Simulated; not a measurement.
# Monolayer Te2W with one Te vacancy in a 2 × 1 cell: simulated STM

Aim: relax monolayer Te2W with one Te vacancy in a 2 × 1 cell, then simulate its STM images at several biases.

Method: DFT PBE+D3(BJ), scalar-relativistic, plane waves, PAW.

### Step 1. The system as given

It takes space group Pm (No. 6, monoclinic). Conventional cell: a = 6.282 Å, b = 3.496 Å, c = 21.152 Å, α = 90.00°, β = 90.00°, γ = 90.00°. Around Te (site symmetry m) lie 3 W at 2.71 to 2.72 Å. Around Te (site symmetry m) lie 3 W at 2.82 Å. Around W (site symmetry m) lie 6 Te at 2.71 to 2.82 Å and 2 W at 2.86 Å. Te (site symmetry m) is surrounded by 3 W at 2.81 Å. Around Te (site symmetry m) lie 3 W at 2.71 Å.

Coordinates:

```cif
data_structure
_symmetry_space_group_name_H-M 'P 1'
_symmetry_Int_Tables_number 1
_cell_length_a 3.4960
_cell_length_b 6.2820
_cell_length_c 21.1521
_cell_angle_alpha 90.000
_cell_angle_beta 90.000
_cell_angle_gamma 90.000
_cell_volume 464.54
loop_
_atom_site_label
_atom_site_type_symbol
_atom_site_fract_x
_atom_site_fract_y
_atom_site_fract_z
_atom_site_occupancy
Te1 Te 0.50000 0.19980 0.40185 1
Te2 Te 0.00000 0.70590 0.43079 1
W1 W 0.00000 0.09950 0.49498 1
W2 W 0.50000 0.45860 0.50489 1
Te3 Te 0.50000 0.85170 0.56861 1
Te4 Te 0.00000 0.35590 0.59815 1
```

Free-standing sheet.

### Step 2. Relaxing the sheet and its cell in the plane

The input, input.yaml:

```yaml
crystal:
  lattice:
    - [3.496, 0.0, 0.0]
    - [0.0, 6.282, 0.0]
    - [0.0, 0.0, 21.1520570695]
  atoms:
    - { symbol: Te, position: [0.5, 0.1998, 0.4018521684] }
    - { symbol: Te, position: [0.0, 0.7059, 0.4307876493] }
    - { symbol: W, position: [0.0, 0.0995, 0.4949778683] }
    - { symbol: W, position: [0.5, 0.4586, 0.5048890962] }
    - { symbol: Te, position: [0.5, 0.8517, 0.5686136855] }
    - { symbol: Te, position: [0.0, 0.3559, 0.5981478316] }
basis:
  ecutwfc: 420.0
  fft_grid_basis: typed
kpoints:
  mp_grid: { grid: [9, 6, 1] }
hamiltonian:
  xc: pbe
  dispersion: d3bj
  pseudopotentials: { kind: paw }
scf:
  occupations: { method: gaussian, width: 0.05 }
output:
  forces: true
  eigenvalues: true
  stress: true
efield:
  axis: 3
  dipole_correction: true
  ramp_width: 0.04
relax:
  adjacent_minimum: "off"
  f_tol: 0.02
  max_steps: 60
  cell: { fix: [c, alpha, beta], stress_tol: 0.05 }
```

Command:

```bash
dft run input.yaml --threads 4 --pin off --max-ram 8847MiB --backend cpu --events-out ev --progress --plain --runs-dir out
```

Log:

```text
Warning: RAYON_NUM_THREADS=4 ignored (pool sized by the plan → 4); use --threads N
Engine: dft, aarch64-unknown-linux-gnu
Pseudopotentials: kind: paw
Pseudopotential: Te, paw, valence charge 16, recommended cutoff 420 eV (normal), Te.paw
Pseudopotential: W, paw, valence charge 14, recommended cutoff 420 eV (normal), W.paw
Functional definition: PBE
  parameter kappa = 0.804
  parameter beta = 0.06672455060314922
  exchange = pbe_x(kappa = kappa, mu = beta*pi^2/3)
  correlation = pbe_c(beta = beta)
Crystal: 6 atoms, lattice volume = 464.539 Å³
Basis set: ecut = 420 eV, 9069 PW (Γ), exchange–correlation on 48×90×288 points (8 copies of the dense FFT grid, shifted against one another)
Bands: 56, of which v1, the nominal top of the filled ones, is band 46 counted from 1 (45 counted from 0)
Symmetry: 2 space group operations
Space group: Pm (ITA 6), of the structure as read, at distance tolerance 7.7e-5 Å
k-points: 20 of 54 (time reversal used)
Non-local potential: Te, projectors of the file, l = 0: 2, l = 1: 2, l = 2: 2, l = 3: 2
Non-local potential: W, projectors of the file, l = 0: 3, l = 1: 2, l = 2: 2, l = 3: 1
PAW form: soft (Blöchl's): semilocal exchange-correlation on the pseudo side does not see the compensation charge
PAW one-centre angular grid: Te, 590 points (default); XC on 64 Gauss nodes
PAW one-centre angular grid: W, 590 points (default); XC on 64 Gauss nodes
Initial density: superposition of atomic densities (neutral atoms: chi_scale 0, normalization atom), corrected by the library's trained network
Initial wavefunctions: pseudopotential atomic-orbital guess
Functional: x = pbe(κ = 0.804, μ = 0.2195149727645171), c = pbe(β = 0.06672455060314922)
SCF iter   1: F=—  HF=-48692.296093 eV  |F-HF|=—  |Δ(HF+E_count)|=         —  Δρ=2.60e-3  dr2=4.43e-2  ethr=1.77e-3  p=-0.000 e·Å  D=-3.21e-5 V/Å  ΔV_dip=0.00 eV  dr2_dipole=3.21e-6  V_vac-E_F(+/−)=4.35/4.34 eV  ⟨swp⟩=9.2  Hψ=4910  notcnv=0  defer=6
efield: sawtooth ramp at fractional position 0.9800 (placed from the atoms, in the widest stretch of the axis that holds none; the zero of the levels goes with the place), width 0.0400; the density the first Hamiltonian is built on has a dipole p = -0.000 e·Å; the dipole correction subtracts the counter field D = -3.21e-5 V/Å, which shifts the + side's vacuum level by +0.00 eV against the − side's; the planar-averaged density in the ramp window peaks in size at 9.3e-6 e/Å³
preconditioner: auto → LDOS  [metal: Δε(μ)=0.044 eV  Ē_g=7.533 eV  σ=0.050 eV  W_gap=0.45  n_scr=72 (ndim 8)  ℏωp=10.3 eV  f_vac=0.649  D(μ)=1.03/eV (n_scr^D=4)  β→1.0]
SCF iter   2: F=—  HF=-48692.330368 eV  |F-HF|=—  |Δ(HF+E_count)|=   3.43e-2  Δρ=2.85e-3  dr2=2.15e-1  ethr=4.81e-5  p=0.001 e·Å  D=2.75e-4 V/Å  ΔV_dip=-0.01 eV  dr2_dipole=2.67e-5  V_vac-E_F(+/−)=4.65/4.65 eV  ⟨swp⟩=3.3  Hψ=2702  notcnv=0  defer=65
SCF iter   3: F=—  HF=-48692.304220 eV  |F-HF|=—  |Δ(HF+E_count)|=   2.61e-2  Δρ=6.33e-4  dr2=8.54e-3  ethr=4.81e-5  p=-0.000 e·Å  D=-1.11e-4 V/Å  ΔV_dip=0.00 eV  dr2_dipole=1.71e-6  V_vac-E_F(+/−)=4.40/4.39 eV  ⟨swp⟩=3.0  Hψ=1972  notcnv=0  defer=65
SCF iter   4: F=—  HF=-48692.303052 eV  |F-HF|=—  |Δ(HF+E_count)|=   1.17e-3  Δρ=1.54e-4  dr2=2.45e-4  ethr=9.29e-6  p=0.000 e·Å  D=3.09e-5 V/Å  ΔV_dip=-0.00 eV  dr2_dipole=2.28e-8  V_vac-E_F(+/−)=4.44/4.44 eV  ⟨swp⟩=2.0  Hψ=1356  notcnv=0  defer=65
SCF iter   5: F=—  HF=-48692.302976 eV  |F-HF|=—  |Δ(HF+E_count)|=   7.60e-5  Δρ=2.58e-5  dr2=6.69e-6  ethr=2.67e-7  p=-0.000 e·Å  D=-1.55e-5 V/Å  ΔV_dip=0.00 eV  dr2_dipole=3.64e-9  V_vac-E_F(+/−)=4.43/4.43 eV  ⟨swp⟩=2.9  Hψ=1873  notcnv=0  defer=65
SCF iter   6: F=—  HF=-48692.302931 eV  |F-HF|=—  |Δ(HF+E_count)|=   4.50e-5  Δρ=1.12e-5  dr2=1.65e-6  ethr=7.28e-9  p=0.000 e·Å  D=4.39e-6 V/Å  ΔV_dip=-0.00 eV  dr2_dipole=2.71e-9  V_vac-E_F(+/−)=4.43/4.43 eV  ⟨swp⟩=3.0  Hψ=2143  notcnv=0  defer=65
iter 7 did not close the SCF: its close was put off until two iterations running show no level that it waits for move by more than its bar (scf_convergence_deferred on its scf_iter line)
SCF iter   7: F=-48692.302931 eV  HF=-48692.302931 eV  |F-HF|=9.02e-8  |Δ(HF+E_count)|=   1.02e-8  Δρ=3.20e-6  dr2=6.94e-8  ethr=1.09e-10  p=-0.000 e·Å  D=-5.39e-6 V/Å  ΔV_dip=0.00 eV  dr2_dipole=1.14e-10  V_vac-E_F(+/−)=4.43/4.43 eV  ⟨swp⟩=14.3  Hψ=6162  notcnv=0
iter 8 did not close the SCF: its close was put off until two iterations running show no level that it waits for move by more than its bar (scf_convergence_deferred on its scf_iter line)
SCF iter   8: F=-48692.302931 eV  HF=-48692.302931 eV  |F-HF|=8.71e-9  |Δ(HF+E_count)|=   1.04e-7  Δρ=1.23e-6  dr2=1.60e-8  ethr=7.54e-11  p=-0.000 e·Å  D=-2.94e-6 V/Å  ΔV_dip=0.00 eV  dr2_dipole=2.53e-10  V_vac-E_F(+/−)=4.43/4.43 eV  ⟨swp⟩=5.4  Hψ=4425  notcnv=0
SCF iter   9: F=-48692.302931 eV  HF=-48692.302931 eV  |F-HF|=3.37e-9  |Δ(HF+E_count)|=   1.62e-8  Δρ=4.01e-7  dr2=1.27e-9  ethr=1.74e-11  p=-0.000 e·Å  D=-5.43e-6 V/Å  ΔV_dip=0.00 eV  dr2_dipole=1.55e-11  V_vac-E_F(+/−)=4.43/4.43 eV  ⟨swp⟩=4.0  Hψ=3536  notcnv=0
SCF 1 converged in 9 iterations: F = -48692.302931 eV  dr2 = 1.27e-9
relax step   1: F+E_penalty+E_count = -48692.30293131 eV  Δ(F+E_penalty+E_count) = +0.000e0 eV  max|allowed force component| = 1.828e-1 eV/Å  Δτ_max = 0.0000 Å  P = -0.060 GPa  Ω = 464.539 Å³  fix = [c, alpha, beta]  reactions: c +0.354 GPa; alpha -0.049 GPa/rad  (9 SCF iters, dr2 threshold 1.00e-7 eV, accepted)
[... 15 lines left out ...]
relax step   2: F+E_penalty+E_count = -48692.28417374 eV  Δ(F+E_penalty+E_count) = +1.876e-2 eV  max|allowed force component| = 3.769e-1 eV/Å  Δτ_max = 0.0802 Å  P = -0.168 GPa  Ω = 451.079 Å³  energy of the carried Pulay correction = +9.832e-4 eV  fix = [c, alpha, beta]  (7 SCF iters, dr2 threshold 6.00e-7 eV, rejected (line search))
[... 20 lines left out ...]
relax step   3: F+E_penalty+E_count = -48692.31864524 eV  Δ(F+E_penalty+E_count) = -1.571e-2 eV  max|allowed force component| = 1.699e-2 eV/Å  Δτ_max = 0.0307 Å  P = -0.043 GPa  Ω = 458.417 Å³  energy of the carried Pulay correction = +4.437e-4 eV  fix = [c, alpha, beta]  reactions: c -0.035 GPa; alpha +0.008 GPa/rad  (12 SCF iters, accepted)
[... 11 lines left out ...]
relax step   4: F+E_penalty+E_count = -48692.31886232 eV  Δ(F+E_penalty+E_count) = -2.171e-4 eV  max|allowed force component| = 4.249e-3 eV/Å  Δτ_max = 0.0017 Å  P = -0.004 GPa  Ω = 457.778 Å³  energy of the carried Pulay correction = +4.903e-4 eV  fix = [c, alpha, beta]  reactions: c -0.011 GPa; alpha +0.004 GPa/rad  (6 SCF iters, dr2 threshold 1.37e-8 eV, accepted)
[... 12 lines left out ...]
relax step   5: F+E_penalty+E_count = -48692.31836954 eV  Δ(F+E_penalty+E_count) = +4.928e-4 eV  max|allowed force component| = 4.250e-3 eV/Å  Δτ_max = 0.0000 Å  P = -0.004 GPa  Ω = 457.778 Å³  fix = [c, alpha, beta]  reactions: c -0.011 GPa; alpha +0.004 GPa/rad  stress off target by 4.70e-3 GPa on what of the cell is left free  SCF on the basis re-selected at this cell (its energy is not comparable with the rows above)  (6 SCF iters)
basis re-selected at this cell: Δ(F+E_penalty+E_count) = +4.928e-4 eV, ΔP = +0.000 GPa vs the last step (what re-selecting the basis moved, of the pressure what is left beyond the Pulay correction that the steps carried, after the strain that the cell walked since its last selection, with what the two solves' SCF thresholds leave and, on support functions, any second-order correction that the steps lacked; it is no measure of the basis error at this ecutwfc). This SCF's stress stands 4.70e-3 GPa from its target on what of the cell is left free (relax.cell.stress_tol is 5.00e-2 GPa) and its largest allowed force component is 4.25e-3 eV/Å (relax.f_tol is 2.00e-2 eV/Å): within both
SCF converged after 6 iterations
Free energy (F): -48692.318370 eV
Harris-Foulkes:  -48692.318370 eV  (|F-HF|=1.16e-10)
Internal energy: -48692.316826 eV  (E = F + TS)
E sigma→0 (E₀):  -48692.317598 eV
Entropy (-TS):   -0.001543 eV (-0.257 meV/atom)
Fermi energy:    1.389472 eV
Dipole field:    D = 0.000004 V/Å  (p = 0.000010 e·Å, saw-weighted, corrected)
Work function:   Φ+ = 4.3411 eV   Φ− = 4.3412 eV
Levels:          The Fermi level and band energies are counted from a zero that moves with the ramp; work functions are not
--- Per-component energies (eV) ---
  E_band       = -2283.162188
  E_kinetic    = 1625.840438
  E_local      = -74030.593552  (includes V_loc(G=0)·N_el)
  E_nonlocal   = -1237.385778
  E_hartree    = 37013.495806
  E_xc         = -1031.516886
  E_vxc        = -894.901117  (∫ρ·V_xc dr)
  E_paw        = -35776.487842  (= ΣΔE_a)
  E_vpaw       = -1773.112110  (= ΣTr[D̂ρ^β])
  E_aug_tail   = -0.000865  (compensation charges beyond the density's cutoff)
  E_efield     = 0.000000  (sawtooth field / dipole correction)
  E_vefield    = 0.000001  (∫n·V_field dr)
  E_ewald      = 24746.643338
  E_disp       = -2.311485  (pairwise vdW)
  E_smearing   = -0.001543  (= −TS)
  E_closure    = 0.000000  (closes the sum)
  Σ components = -48692.318370   (vs F -48692.318370, Δ=0.00e0)
--- Forces (eV/Å), atoms counted from 1 ---
  atom   1  Te     0.00000000     0.00199864     0.00287637
  atom   2  Te     0.00000000     0.00174835    -0.00061364
  atom   3  W      0.00000000    -0.00425056    -0.00014817
  atom   4  W      0.00000000     0.00397752     0.00232956
  atom   5  Te     0.00000000    -0.00121562    -0.00130345
  atom   6  Te     0.00000000    -0.00225912    -0.00314051
  max |Σ_I F_I| component: 7.83e-7 eV/Å
--- Stress (GPa, compression-positive) ---
       -0.004698       0.000000       0.000000
        0.000000       0.003833      -0.004364
        0.000000      -0.004364      -0.010752
  P = ⅓ Tr σ = -0.0039 GPa (-0.039 kbar)
--- Band table (eV; the first three rows and the last of 20) ---
  k-point 0: bands = ["-72.7461", "-72.7071", "-37.1589", "-37.1301", "-37.0723", "-36.9721", "-36.9309", "-36.7363", "-35.6989", "-35.6930", "-35.6802", "-35.6773", "-35.6568", "-35.6499", "-35.6352", "-35.6252", "-35.6242", "-35.6135", "-35.4827", "-35.4822", "-35.4650", "-35.4629", "-35.4112", "-35.4029", "-35.3619", "-35.3577", "-35.3572", "-35.3484", "-11.9523", "-10.8175", "-9.8881", "-9.6936", "-4.8306", "-4.4213", "-3.6331", "-2.9323", "-1.6727", "-1.2218", "-1.0945", "-0.9048", "-0.3134", "-0.1362", "0.2766", "0.7877", "0.9770", "1.4588", "2.3788", "2.7360", "2.9411", "3.4616", "3.9056", "4.6707", "4.9014", "4.9284", "5.0965", "5.3240"]
[... 3 lines left out ...]
--- Relaxed structure (4 steps of the walk, 3 accepted, 1 SCFs on fresh bases) ---
  F+E_penalty+E_count = -48692.31836954 eV   max|allowed force component| = 4.250e-3 eV/Å   (the final SCF, on the basis selected at the relaxed cell)
  cell:  # Å, volume = 457.7783 Å³
    - [3.4568514009991085, 0.0, 0.0]
    - [0.0, 6.260685919480992, -4.2493368083547346e-113]
    - [0.0, -1.4307897911150323e-112, 21.1520570695]
  atoms:
    - { symbol: Te, position: [0.5, 0.19945899493249167, 0.4006775723874278] }
    - { symbol: Te, position: [0.0, 0.7072080908096575, 0.42976048969946545] }
    - { symbol: W, position: [0.0, 0.1002260220791852, 0.4949831791473833] }
    - { symbol: W, position: [0.5, 0.45690802055791074, 0.5047678914972404] }
    - { symbol: Te, position: [0.5, 0.8499199870231278, 0.5700047594125385] }
    - { symbol: Te, position: [0.0, 0.35767888459762703, 0.5990744071559444] }
```

Wall time 68 s (4 threads of Arm Neoverse V2, shared host); peak memory 1.1 GiB.

Step by step:

| step | E - E(step 1) (eV/cell) | largest force component (eV/Å) |
| --- | --- | --- |
| 1 | 0.0000 | 0.1828 |
| 2 | 0.0188 | 0.3769 |
| 3 | -0.0157 | 0.0170 |
| 4 | -0.0159 | 0.0042 |
| 5 | -0.0154 | 0.0043 |

Step 1 is the start. Step 5 repeats the geometry before it on a plane-wave basis chosen anew for that cell, so its energy need not be comparable with the rows above. Step 2 was tried and not accepted.

|  | before | after | change |
| --- | --- | --- | --- |
| a (Å) | 3.496 | 3.457 | -1.1 % |
| b (Å) | 6.282 | 6.261 | -0.3 % |
| γ (°) | 90.00 | 90.00 | +0.0 % |
| thickness between outer atoms (Å) | 4.152 | 4.197 | +1.1 % |

The cell repeats along c, and a dipole correction in the vacuum removes the field between the copies.

This gives work function 4.34 eV.

### Step 3. The cell for the images

Te vacancy before relaxation. Layers, bottom to top:

```tsv
plane	atoms per cell	height over the lowest (Å)
1	Te2	0.00
2	Te2	0.62
3	W4	2.10
4	Te2	3.58
5	Te	4.20
```

[end of part 1 of 3]
